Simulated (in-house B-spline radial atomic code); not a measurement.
# Es⁷⁷⁺: excited configurations

How much energy does it take to promote electrons of Es⁷⁷⁺ to other shells? Each configuration is solved by itself and compared with the reference.

Method: Dirac-Hartree-Fock, average of configuration, Fermi nucleus, basis-set limit. Code: in-house B-spline radial atomic code version 1.

### Step 1. The system

```
element       : einsteinium (Z = 99)
charge        : +77
electrons     : 22
configuration : [Ar] 3d4
Hamiltonian   : Dirac-Coulomb
nucleus       : Fermi, rms radius 5.850 fm
```

Outer shells as boxes (Hund's rule):

[Ar] 3d4
```
[Ar] core
3d [↑ ][↑ ][↑ ][↑ ][  ]
```

The boxes draw the filling by Hund's rule, which heavy ions in jj coupling don't follow; these runs average over all states of the configuration.

The run's settings:

```ini
Z = 99
electrons = 22.0
configuration = [Ar] 3d4
hamiltonian = dirac
method = hf
spin_polarised = False
nucleus = fermi
rms_radius = 5.850476623640732
mass_number = 252
atomic_mass = 252.082979173
speed_of_light = 137.035999084
```

This reference run was done before. Its total energy is -27020.587372 hartree, and its levels are (the highest eight at most):

```tsv
orbital	occupation	energy (eV)	<r> (bohr)
2s1/2	2	-33268.1	0.05001
2p1/2	2	-32397.8	0.04006
2p3/2	4	-26778.0	0.05103
3s1/2	2	-12694.1	0.1263
3p1/2	2	-12327.5	0.1177
3p3/2	4	-10867.3	0.1349
3d3/2	1.6	-10417.4	0.1149
3d5/2	2.4	-10124.8	0.1199
```

### Step 2. [Ar] 3d3 7d1

Settings: those of step 1 with these lines changed.

```diff
@@ -2,3 +2,3 @@
 electrons = 22.0
-configuration = [Ar] 3d4
+configuration = [Ar] 3d3 7d1
 hamiltonian = dirac
```

Results of the run (chosen fields of its result record, rounded):

```text
{
  "status": "converged",
  "iterations": 7,
  "energy [hartree]": {"total": -26709.1852371, "kinetic": 35735.4798036, "nuclear": -64901.4268071, "coulomb": 2734.80732806, "exact_exchange": -278.04556168},
  "breit [hartree]": {"gaunt": 46.89309, "retardation": -4.463236, "frequency_dependence": -1.370287},
  "qed [hartree]": {"self_energy": 46.40638, "uehling": -13.09819, "wichmann_kroll": 0.7535129},
  "recoil [hartree]": 0.03678093,
  "total_with_corrections [hartree]": -26634.0271808,
  "orbitals [hartree, bohr; first row names the columns]": [
    ["name", "occ", "eps", "<r>"],
    ["1s1/2", 2.0, -5370.2589, 0.012199],
    ["2s1/2", 2.0, -1230.032, 0.049985],
    ["2p1/2", 2.0, -1198.168, 0.040033],
    ["2p3/2", 4.0, -991.45902, 0.05099],
    ["3s1/2", 2.0, -471.8225, 0.12595],
    ["3p1/2", 2.0, -458.50525, 0.11727],
    ["3p3/2", 4.0, -404.41926, 0.13439],
    ["3d3/2", 1.2, -388.67562, 0.11429],
    ["3d5/2", 1.8, -377.79986, 0.11925],
    ["7d3/2", 0.4, -65.332027, 0.85592],
    ["7d5/2", 0.6, -64.589746, 0.86634]
  ],
  "sum_r [bohr^k]": {"-1": 655.8367, "1": 2.646375, "2": 1.06026},
  "energy_minus_base [hartree]": 311.402134,
  "energy_minus_base_with_corrections [hartree]": 311.059507
}
```

It took 0.39 s on 1 thread, shared host.

energy_minus_base is the energy less that of the reference run.

Radial density 4πr²n(r) and radial functions P(r) = rR(r):

```tsv
r (bohr)	4πr²n	3d5/2	7d5/2
0.00127	45.22	0.0002	0.0001
0.00192	70.77	0.0006	0.0002
0.00289	103.1	0.0018	0.0007
0.00435	136.4	0.0058	0.0020
0.00655	157.6	0.0177	0.0063
0.00986	154.2	0.0525	0.0185
0.0148	137.7	0.1467	0.0511
0.0223	147.9	0.3833	0.1311
0.0336	180.4	0.8943	0.2930
0.0507	147.7	1.7695	0.5196
0.0763	95.44	2.7292	0.5773
0.115	105.9	2.9361	0.0319
0.173	48.85	1.8530	-0.7046
0.260	3.708	0.5304	0.1688
0.392	0.2824	0.0451	0.5383
0.590	0.9612	0.0004	-0.9910
0.888	1.782	0.0004	1.3170
1.34	0.2286	0.0001	0.4908
2.01	4.527e-05	0.0000	0.0071
3.03	5.348e-11	0.0000	0.0000
```

On the record's full grid the radial density has clear maxima near r = 0.0080, 0.034, 0.12, 0.59, 0.89 bohr.

### Step 3. [Ar] 3d3 7g1

Settings: those of step 2 with these lines changed.

```diff
@@ -2,3 +2,3 @@
 electrons = 22.0
-configuration = [Ar] 3d3 7d1
+configuration = [Ar] 3d3 7g1
 hamiltonian = dirac
```

Results of the run:

```text
{
  "status": "converged",
  "iterations": 7,
  "energy [hartree]": {"total": -26706.8861373, "kinetic": 35731.9914221, "nuclear": -64896.0961572, "coulomb": 2735.16489412, "exact_exchange": -277.946296347},
  "breit [hartree]": {"gaunt": 46.86587, "retardation": -4.457076, "frequency_dependence": -1.37019},
  "qed [hartree]": {"self_energy": 46.40604, "uehling": -13.09845, "wichmann_kroll": 0.7535277},
  "recoil [hartree]": 0.03682095,
  "total_with_corrections [hartree]": -26631.7496007,
  "orbitals [hartree, bohr; first row names the columns]": [
    ["name", "occ", "eps", "<r>"],
    ["1s1/2", 2.0, -5370.3161, 0.012199],
    ["2s1/2", 2.0, -1230.0534, 0.049983],
    ["2p1/2", 2.0, -1198.2007, 0.040032],
    ["2p3/2", 4.0, -991.47774, 0.050987],
    ["3s1/2", 2.0, -471.75181, 0.12593],
    ["3p1/2", 2.0, -458.44317, 0.11726],
    ["3p3/2", 4.0, -404.34345, 0.13438],
    ["3d3/2", 1.2, -388.61678, 0.11428],
    ["3d5/2", 1.8, -377.7361, 0.11924],
    ["7g7/2", 0.44444, -62.671519, 0.8033],
    ["7g9/2", 0.55556, -62.520043, 0.80579]
  ],
  "sum_r [bohr^k]": {"-1": 655.7829, "1": 2.588731, "2": 0.9567154},
  "energy_minus_base [hartree]": 313.701234,
  "energy_minus_base_with_corrections [hartree]": 313.337087
}
```

Wall time 0.51 s (1 thread, shared host).

### Step 4. [Ne] 3s2 3p5 3d4 5p1

Settings: those of step 3 with these lines changed.

```diff
@@ -2,3 +2,3 @@
 electrons = 22.0
-configuration = [Ar] 3d3 7g1
+configuration = [Ne] 3s2 3p5 3d4 5p1
 hamiltonian = dirac
```

Results of the run:

```text
{
  "status": "converged",
  "iterations": 7,
  "energy [hartree]": {"total": -26740.6165794, "kinetic": 35711.4035261, "nuclear": -64944.8293656, "coulomb": 2765.69855215, "exact_exchange": -272.889292078},
  "breit [hartree]": {"gaunt": 46.55332, "retardation": -4.43234, "frequency_dependence": -1.33904},
  "qed [hartree]": {"self_energy": 46.30402, "uehling": -13.08412, "wichmann_kroll": 0.7524841},
  "recoil [hartree]": 0.03678349,
  "total_with_corrections [hartree]": -26665.8254669,
  "orbitals [hartree, bohr; first row names the columns]": [
    ["name", "occ", "eps", "<r>"],
    ["1s1/2", 2.0, -5369.3433, 0.012197],
    ["2s1/2", 2.0, -1228.1018, 0.049981],
    ["2p1/2", 2.0, -1196.321, 0.040057],
    ["2p3/2", 4.0, -989.49667, 0.051035],
    ["3s1/2", 2.0, -469.77801, 0.12603],
    ["3p1/2", 1.6667, -456.92641, 0.1173],
    ["3p3/2", 3.3333, -402.9735, 0.13442],
    ["3d3/2", 1.6, -386.67994, 0.11442],
    ["3d5/2", 2.4, -375.85329, 0.11939],
    ["5p1/2", 0.33333, -143.74113, 0.3938],
    ["5p3/2", 0.66667, -133.94076, 0.42373]
  ],
  "sum_r [bohr^k]": {"-1": 656.2749, "1": 2.187609, "2": 0.4139028},
  "energy_minus_base [hartree]": 279.970792,
  "energy_minus_base_with_corrections [hartree]": 279.261221
}
```

It took 0.4 s on 1 thread, shared host.

### Step 5. Configuration [Ne] 3s2 3p5 3d4 7p1

Settings: those of step 4 with these lines changed.

```diff
@@ -2,3 +2,3 @@
 electrons = 22.0
-configuration = [Ne] 3s2 3p5 3d4 5p1
+configuration = [Ne] 3s2 3p5 3d4 7p1
 hamiltonian = dirac
```

Results of the run:

```text
{
  "status": "converged",
  "iterations": 7,
  "energy [hartree]": {"total": -26671.0690047, "kinetic": 35631.0198954, "nuclear": -64763.7321981, "coulomb": 2734.13976025, "exact_exchange": -272.496462289},
  "breit [hartree]": {"gaunt": 46.44304, "retardation": -4.413684, "frequency_dependence": -1.334221},
  "qed [hartree]": {"self_energy": 46.28989, "uehling": -13.08266, "wichmann_kroll": 0.7523665},
  "recoil [hartree]": 0.0367295,
  "total_with_corrections [hartree]": -26596.3775515,
  "orbitals [hartree, bohr; first row names the columns]": [
    ["name", "occ", "eps", "<r>"],
    ["1s1/2", 2.0, -5371.1114, 0.012197],
    ["2s1/2", 2.0, -1229.6773, 0.049977],
    ["2p1/2", 2.0, -1197.9294, 0.040053],
    ["2p3/2", 4.0, -991.06105, 0.05103],
    ["3s1/2", 2.0, -471.13944, 0.126],
    ["3p1/2", 1.6667, -458.30099, 0.11727],
    ["3p3/2", 3.3333, -404.31122, 0.13438],
    ["3d3/2", 1.6, -388.07009, 0.11437],
    ["3d5/2", 2.4, -377.23185, 0.11934],
    ["7p1/2", 0.33333, -69.912746, 0.82318],
    ["7p3/2", 0.66667, -66.531954, 0.86577]
  ],
  "sum_r [bohr^k]": {"-1": 654.4457, "1": 2.624951, "2": 1.03302},
  "energy_minus_base [hartree]": 349.518367,
  "energy_minus_base_with_corrections [hartree]": 348.709136
}
```

Run time: 0.41 s. Hardware: 1 thread, shared host.

### Step 6. [Ar] 3d3 7f1

Settings: those of step 5 with these lines changed.

```diff
@@ -2,3 +2,3 @@
 electrons = 22.0
-configuration = [Ne] 3s2 3p5 3d4 7p1
+configuration = [Ar] 3d3 7f1
 hamiltonian = dirac
```

Results of the run:

```text
{
  "status": "converged",
  "iterations": 7,
  "energy [hartree]": {"total": -26707.6879047, "kinetic": 35733.0711741, "nuclear": -64897.857578, "coulomb": 2735.11706523, "exact_exchange": -278.018565984},
  "breit [hartree]": {"gaunt": 46.87089, "retardation": -4.458326, "frequency_dependence": -1.369993},
  "qed [hartree]": {"self_energy": 46.40558, "uehling": -13.09833, "wichmann_kroll": 0.7535208},
  "recoil [hartree]": 0.03681681,
  "total_with_corrections [hartree]": -26632.5477536,
  "orbitals [hartree, bohr; first row names the columns]": [
    ["name", "occ", "eps", "<r>"],
    ["1s1/2", 2.0, -5370.2963, 0.012199],
    ["2s1/2", 2.0, -1230.0343, 0.049984],
    ["2p1/2", 2.0, -1198.1806, 0.040032],
    ["2p3/2", 4.0, -991.45952, 0.050988],
    ["3s1/2", 2.0, -471.78082, 0.12594],
    ["3p1/2", 2.0, -458.46683, 0.11727],
    ["3p3/2", 4.0, -404.37771, 0.13439],
    ["3d3/2", 1.2, -388.63775, 0.11429],
    ["3d5/2", 1.8, -377.76009, 0.11925],
    ["7f5/2", 0.42857, -63.562579, 0.84168],
    ["7f7/2", 0.57143, -63.259204, 0.84631]
  ],
  "sum_r [bohr^k]": {"-1": 655.8007, "1": 2.628492, "2": 1.030177},
  "energy_minus_base [hartree]": 312.899467,
  "energy_minus_base_with_corrections [hartree]": 312.538934
}
```

Run time: 0.46 s. Hardware: 1 thread, shared host.

### Step 7. All configurations in order

| net move | configuration | energy above the reference (eV) | with Breit, QED, recoil (eV) | largest <r> (bohr) |
| --- | --- | --- | --- | --- |
| 3p → 5p | [Ne] 3s2 3p5 3d4 5p1 | 7618.39 | 7599.08 | 0.424 |
| 3d → 7d | [Ar] 3d3 7d1 | 8473.68 | 8464.36 | 0.866 |
| 3d → 7f | [Ar] 3d3 7f1 | 8514.43 | 8504.62 | 0.846 |
| 3d → 7g | [Ar] 3d3 7g1 | 8536.25 | 8526.34 | 0.806 |
| 3p → 7p | [Ne] 3s2 3p5 3d4 7p1 | 9510.88 | 9488.86 | 0.866 |

Quantum defects of the promoted electron, δ = n − ζ/√(−2ε) with ζ = 78 and ε its orbital energy in hartree:

| promotion | δ |
| --- | --- |
| 3p → 5p | 0.291 |
| 3d → 7d | 0.153 |
| 3d → 7f | 0.073 |
| 3d → 7g | 0.028 |
| 3p → 7p | 0.295 |

What this shows: The lowest of them is 3p → 5p at 7618.39 eV and the highest 3p → 7p at 9510.88 eV. Of those tabulated, the defect is largest for 7p (0.29) and least for 7g (0.03); at this charge much of the defect is relativistic. Two partly filled shells share a symmetry and can mix in the average, which may lower the energy, for: 3p → 5p; 3d → 7d; 3p → 7p. These are averages over configurations, without correlation, not spectroscopic levels.
